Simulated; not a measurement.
# AsH₃ (triplet): correlated methods under varied settings

What do other methods and options give for AsH₃ (triplet) at this geometry, and how long do they take?

Computed with an electronic-structure code, Gaussian basis. Level: the settings change from run to run.

21 further runs of the same task are left out: 7 for a known fault of the program, 5 that didn't finish, 9 set aside as unsound or not needed. Runs told in other sessions of the task aren't counted.

**1. The system**

The geometry is a PBE0/def2-TZVPD stationary point (not a proven minimum) of the parent state, kept for this charge and spin. No spin-orbit coupling is included. The filled d shell of As may be among the frozen orbitals whatever the setting's name suggests.

4 atoms, charge 0, spin multiplicity 3.

Atoms are counted from 1 here; the program's logs count them from 0.

Bond lengths: As1–H2 1.553 Å, As1–H3 1.553 Å, As1–H4 1.553 Å. Angles: H2–As1–H3 94.1°, H2–As1–H4 94.1°, H3–As1–H4 94.1°.

**2. NEVPT4(SD)(8,5)/def2-mTZVP**

Contents of in.yaml:

```yaml
crystal:
  periodic: [false, false, false]
  atoms:
    - {symbol: As, position_ang: [0.000876, 0.001210, -0.032186]}
    - {symbol: H, position_ang: [1.290149, -0.018626, 0.833597]}
    - {symbol: H, position_ang: [-0.688608, 1.100075, 0.821809]}
    - {symbol: H, position_ang: [-0.666628, -1.171365, 0.737039]}
basis:
  gaussian: {orbitals: def2-mTZVP}
magnetization: {spin_polarized: false, initial_magnetization: 2}
correlation: {method: fic_nevpt4_sd, electrons: outside_noble_gas, active_space: {window: {electrons: 8, orbitals: 5}}}
```

The run is started by

```bash
> dft run in.yaml --threads 1 --pin off --events-out ev --progress --plain --max-ram 2393MiB
```

What it wrote:

```text
Functional definition: HF
  name "HF"
  cite "Fock, Z. Phys. 61, 126 (1930) doi:10.1007/BF01340294"
  parent pbe
  exchange = exact_x
  correlation = 0
484 factors; integrals over basis functions are off by at most 4.4e-4 eV
mean field evaluation 1: about -60836.2040 eV, gradient 9.8e0 eV
mean field evaluation 2: about -60836.2045 eV, gradient 9.8e0 eV
mean field evaluation 4: about -60836.8617 eV, gradient 1.9e0 eV
mean field evaluation 8: about -60836.8758 eV, gradient 2.4e-3 eV
mean field evaluation 16: about -60836.9006 eV, gradient 2.3e-2 eV
mean field evaluation 32: about -60836.9006 eV, gradient 2.6e-4 eV
mean field evaluation 64: about -60836.7470 eV, gradient 1.6e0 eV
mean field -60836.90062005 eV, -2235.7148610546 hartree, gradient 1.0e-6 eV, S^2 2.000000; 9 other end points of the search recorded, 0 dependent functions left out
reference -60836.90062005 eV, -2235.7148610546 hartree; 19, 17 occupied and 26, 28 virtual orbitals, 484 factors
state -60836.91177963 eV, -2235.7152711616 hartree
state -60836.91177963 eV, -2235.7152711616 hartree; corrected -60840.10364763 eV, -2235.8325701471 hartree
1 active orbitals were swapped for others, from the solution at -60836.91177909 eV, -2235.7152711417 hartree to that at -60836.91177949 eV, -2235.7152711565 hartree; typed "places" are swapped only where nearly empty or full, and so, without "given_window_search", are "orbital_numbers", "shells" and a window whose orbitals a file names under [Active]
Total energy: -60840.10364763 eV, -2235.8325701471 hartree
```

Wall time 4.4 s (1 thread of Arm Neoverse V1, shared host).

From the report: 25 determinants; active occupations 2.00, 2.00, 2.00, 1.00, 1.00.

**3. BCCD on UHF/6-31G***

Contents of in.yaml:

```yaml
crystal:
  periodic: [false, false, false]
  atoms:
    - {symbol: As, position_ang: [0.000876, 0.001210, -0.032186]}
    - {symbol: H, position_ang: [1.290149, -0.018626, 0.833597]}
    - {symbol: H, position_ang: [-0.688608, 1.100075, 0.821809]}
    - {symbol: H, position_ang: [-0.666628, -1.171365, 0.737039]}
basis:
  gaussian: {orbitals: "6-31G*"}
magnetization: {spin_polarized: true, initial_magnetization: 2}
correlation: {method: bccd, electrons: all}
output: {forces: true}
```

The command is unchanged.

What it wrote, shortened:

```text
Functional definition: HF
  name "HF"
  cite "Fock, Z. Phys. 61, 126 (1930) doi:10.1007/BF01340294"
  parent pbe
[...]
427 factors; integrals over basis functions are off by at most 5.3e-4 eV
[...]
mean field -60829.00146429 eV, -2235.4245724344 hartree, gradient 2.2e-6 eV, S^2 2.016472; 15 other end points of the search recorded, 0 dependent functions left out
determinant -60829.00146429 eV, -2235.4245724344 hartree, with singles and doubles -60837.36161028 eV, -2235.7318021330 hartree
determinant -60828.97988024 eV, -2235.4237792352 hartree, with singles and doubles -60837.36337741 eV, -2235.7318670739 hartree
determinant -60826.75499664 eV, -2235.3420162711 hartree, with singles and doubles -60835.70849869 eV, -2235.6710514026 hartree
determinant -60826.39281189 eV, -2235.3287062271 hartree, with singles and doubles -60835.23366766 eV, -2235.6536016840 hartree
[...]
determinant -60829.00146429 eV, -2235.4245724344 hartree, with singles and doubles -60837.36182116 eV, -2235.7318098826 hartree
determinant -60828.97988024 eV, -2235.4237792352 hartree, with singles and doubles -60837.36203362 eV, -2235.7318176906 hartree
reference -60828.97988024 eV, -2235.4237792352 hartree; 19, 17 occupied and 22, 24 virtual orbitals, 427 factors
second order -8.23573589 eV of doubles, -0.00000000 eV of singles
cycle   1  -8.36803756 eV  change    1.4e-2 eV  update   4.9e-3
[...]
cycle  10  -8.36557578 eV  change    8.1e-7 eV  update   2.6e-6
[...]
Total energy: -60837.34545601 eV, -2235.7312084746 hartree
Atom 0 at     0.000876     0.001210    -0.032186 Å, force    -1.476028     2.557109    -0.615409 eV/Å
Atom 1 at     1.290149    -0.018626     0.833597 Å, force     1.603759    -0.753669     0.860064 eV/Å
Atom 2 at    -0.688608     1.100075     0.821809 Å, force     0.050257    -0.000140    -1.016797 eV/Å
Atom 3 at    -0.666628    -1.171365     0.737039 Å, force    -0.177989    -1.803299     0.772143 eV/Å
Dipole moment:     0.000806    -0.004384     0.035989 e Å
```

Wall time 33 s (1 thread of Arm Neoverse V1, shared host); peak memory 0.27 GiB.

From the report: ⟨S²⟩ of the determinant 2.017 (pure triplet: 2.00); correlation -8.3656 eV; largest double amplitude 0.08.

**4. CCSD on ROHF/aug-cc-pVDZ**

in.yaml: that of step 3 with these lines changed.

```diff
@@ -8,5 +8,4 @@
 basis:
-  gaussian: {orbitals: "6-31G*"}
-magnetization: {spin_polarized: true, initial_magnetization: 2}
-correlation: {method: bccd, electrons: all}
-output: {forces: true}
+  gaussian: {orbitals: aug-cc-pVDZ}
+magnetization: {spin_polarized: false, initial_magnetization: 2}
+correlation: {method: ccsd, electrons: valence}
```

The command is unchanged.

What it wrote, shortened:

```text
Functional definition: HF
  name "HF"
  cite "Fock, Z. Phys. 61, 126 (1930) doi:10.1007/BF01340294"
  parent pbe
[...]
675 factors; integrals over basis functions are off by at most 9.0e-4 eV
[...]
mean field -60836.50509400 eV, -2235.7003257403 hartree, gradient 2.6e-6 eV, S^2 2.000000; 26 other end points of the search recorded, 0 dependent functions left out
[...]
determinant -60836.50509400 eV, -2235.7003257403 hartree, with singles and doubles -60841.08083290 eV, -2235.8684810434 hartree
determinant -60836.48639521 eV, -2235.6996385723 hartree, with singles and doubles -60841.07888387 eV, -2235.8684094179 hartree
determinant -60836.01595205 eV, -2235.6823501051 hartree, with singles and doubles -60840.66031044 eV, -2235.8530271280 hartree
determinant -60834.40180458 eV, -2235.6230312796 hartree, with singles and doubles -60838.76592078 eV, -2235.7834095919 hartree
[...]
determinant -60833.05857844 eV, -2235.5736686295 hartree, with singles and doubles -60837.98252017 eV, -2235.7546201505 hartree
determinant -60836.50509400 eV, -2235.7003257403 hartree, with singles and doubles -60841.08235934 eV, -2235.8685371391 hartree
determinant -60836.48639521 eV, -2235.6996385723 hartree, with singles and doubles -60841.08017936 eV, -2235.8684570263 hartree
determinant -60836.01595205 eV, -2235.6823501051 hartree, with singles and doubles -60840.66223366 eV, -2235.8530978051 hartree
9 core orbitals not correlated: weight in the atoms' cores, before any rotation towards them, 1.000 or more for the frozen orbitals, at most 0.000 for the correlated occupied ones
reference -60836.48639521 eV, -2235.6996385723 hartree; 10, 8 occupied and 44, 46 virtual orbitals, 675 factors
second order -3.72865370 eV of doubles, -0.08752653 eV of singles
cycle   1  -4.59378432 eV  change   -1.6e-7 eV  update   2.0e-6
Total energy: -60841.08017952 eV, -2235.8684570322 hartree
```

Run time: 45 s. Hardware: 1 thread of Arm Neoverse V1, shared host; peak memory 0.25 GiB.

From the report: correlation -4.5938 eV; T1 0.017; largest double amplitude 0.05.

**5. CCSDT(Q)/def2-mTZVP**

in.yaml: that of step 4 with these lines changed.

```diff
@@ -8,4 +8,6 @@
 basis:
-  gaussian: {orbitals: aug-cc-pVDZ}
+  gaussian: {orbitals: def2-mTZVP}
 magnetization: {spin_polarized: false, initial_magnetization: 2}
-correlation: {method: ccsd, electrons: valence}
+hamiltonian: {xc: {name: B3LYP}}
+correlation: {method: ccsdt_q, electrons: outside_noble_gas}
+scf: {lower_state_search: light}
```

Same command.

What it wrote, shortened:

```text
Functional definition: B3LYP
  name "B3LYP"
  cite "Stephens, Devlin, Chabalowski & Frisch, J. Phys. Chem. 98, 11623 (1994) doi:10.1021/j100096a001"
  cite "Becke, Phys. Rev. A 38, 3098 (1988) doi:10.1103/PhysRevA.38.3098"
  cite "Lee, Yang & Parr, Phys. Rev. B 37, 785 (1988) doi:10.1103/PhysRevB.37.785"
  cite "Vosko, Wilk & Nusair, Can. J. Phys. 58, 1200 (1980) doi:10.1139/p80-159"
[...]
709 factors; integrals over basis functions are off by at most 1.6e-7 eV
[...]
mean field -60885.05837269 eV, -2237.4846258214 hartree, gradient 3.1e-8 eV, S^2 2.000000; 8 other end points of the search recorded, 0 dependent functions left out
[...]
14 core orbitals not correlated: weight in the atoms' cores, before any rotation towards them, 1.000 or more for the frozen orbitals, at most 0.000 for the correlated occupied ones
reference -60836.41085443 eV, -2235.6968624998 hartree; 5, 3 occupied and 26, 28 virtual orbitals, 709 factors
second order -2.70743368 eV of doubles, -0.28607061 eV of singles
cycle   1  -3.39515465 eV  change   -4.0e-1 eV  update   6.2e-2
[...]
cycle  23  -3.74065586 eV  change   -3.0e-7 eV  update   4.9e-7
perturbative correction -0.00321403 eV, -0.0001181133 hartree
Total energy: -60840.15472431 eV, -2235.8344471805 hartree
```

It took 20 s on 1 thread of Arm Neoverse V1, shared host.

From the report: correlation -3.7439 eV; T1 0.020; largest double amplitude 0.11. The orbitals are Kohn-Sham ones, so correlation energy and T1 don't compare with those on Hartree-Fock orbitals.

**6. CCSD(T) on UHF/aug-cc-pVDZ**

Contents of in.yaml:

```yaml
crystal:
  periodic: [false, false, false]
  atoms:
    - {symbol: As, position_ang: [0.000876, 0.001210, -0.032186]}
    - {symbol: H, position_ang: [1.290149, -0.018626, 0.833597]}
    - {symbol: H, position_ang: [-0.688608, 1.100075, 0.821809]}
    - {symbol: H, position_ang: [-0.666628, -1.171365, 0.737039]}
basis:
  gaussian: {orbitals: aug-cc-pVDZ}
magnetization: {spin_polarized: true, initial_magnetization: 2}
correlation: {method: ccsd_t, electrons: outside_noble_gas}
accuracy: high
```

Same command.

What it wrote, shortened:

```text
Functional definition: HF
  name "HF"
  cite "Fock, Z. Phys. 61, 126 (1930) doi:10.1007/BF01340294"
  parent pbe
[...]
1251 factors; integrals over basis functions are off by at most 4.5e-9 eV
[...]
mean field -60836.66367857 eV, -2235.7061536156 hartree, gradient 1.5e-8 eV, S^2 2.018883; 29 other end points of the search recorded, 0 dependent functions left out
determinant -60836.66367857 eV, -2235.7061536156 hartree, with singles and doubles -60840.55998690 eV, -2235.8493403057 hartree
determinant -60836.64262329 eV, -2235.7053798486 hartree, with singles and doubles -60840.56263730 eV, -2235.8494377063 hartree
determinant -60836.07814907 eV, -2235.6846358036 hartree, with singles and doubles -60840.12546104 eV, -2235.8333717749 hartree
determinant -60834.46289356 eV, -2235.6252762583 hartree, with singles and doubles -60838.22474646 eV, -2235.7635218024 hartree
[...]
determinant -60836.66367857 eV, -2235.7061536156 hartree, with singles and doubles -60840.55384407 eV, -2235.8491145610 hartree
determinant -60836.64262329 eV, -2235.7053798486 hartree, with singles and doubles -60840.55353620 eV, -2235.8491032469 hartree
determinant -60836.07814907 eV, -2235.6846358036 hartree, with singles and doubles -60840.12159677 eV, -2235.8332297657 hartree
14 core orbitals not correlated: weight in the atoms' cores, before any rotation towards them, 1.000 or more for the frozen orbitals, at most 0.000 for the correlated occupied ones
reference -60836.66367857 eV, -2235.7061536156 hartree; 5, 3 occupied and 44, 46 virtual orbitals, 1251 factors
second order -3.09358205 eV of doubles, -0.00000000 eV of singles
cycle   1  -3.89016599 eV  change   -4.8e-7 eV  update   3.6e-6
[...]
cycle  24  -3.89016781 eV  change  -1.4e-10 eV  update  6.7e-10
perturbative correction -0.11044424 eV, -0.0040587509 hartree
Total energy: -60840.66429062 eV, -2235.8531733967 hartree
```

It took 46 s on 1 thread of Arm Neoverse V1, shared host; peak memory 0.29 GiB.

From the report: ⟨S²⟩ of the determinant 2.019 (pure triplet: 2.00); correlation -4.0006 eV; T1 0.021; largest double amplitude 0.04.

**7. All runs side by side**

Where basis and cores are those of an earlier UCCSDT(Q)/aug-cc-pVDZ run (-60840.7056 eV), and the records show the same count of frozen orbitals and kind of state, the miss against it is given; a blank cell means that this couldn't be shown.

| level | correlated | functions | energy (eV) | from UCCSDT(Q) (meV) | time |
| --- | --- | --- | --- | --- | --- |
| NEVPT4(SD)(8,5)/def2-mTZVP | outside noble gas | 45 | -60840.1036 |  | 4.4 s |
| BCCD on UHF/6-31G* | all | 41 | -60837.3455 |  | 33 s |
| CCSD on ROHF/aug-cc-pVDZ | valence | 63 | -60841.0802 |  | 45 s |
| CCSDT(Q)/def2-mTZVP (on B3LYP orbitals) | outside noble gas | 45 | -60840.1547 |  | 20 s |
| CCSD(T) on UHF/aug-cc-pVDZ | outside noble gas | 63 | -60840.6643 | 41.3 | 46 s |

**8. Results**

```
quantity                              value
    runs                                  5
quickest  NEVPT4(SD)(8,5)/def2-mTZVP, 4.4 s
 slowest   CCSD(T) on UHF/aug-cc-pVDZ, 46 s
```

Total energies in different bases, with other cores or another treatment of relativity can't be set against each other. «valence» and «outside noble gas» are the program's key words; the logs give how many orbitals each freezes, and for Ga to Kr the 3d shell needn't follow the word's plain sense. CCSD(T) on UHF/aug-cc-pVDZ took 11 times as long as NEVPT4(SD)(8,5)/def2-mTZVP; the jobs differ in more than the method.
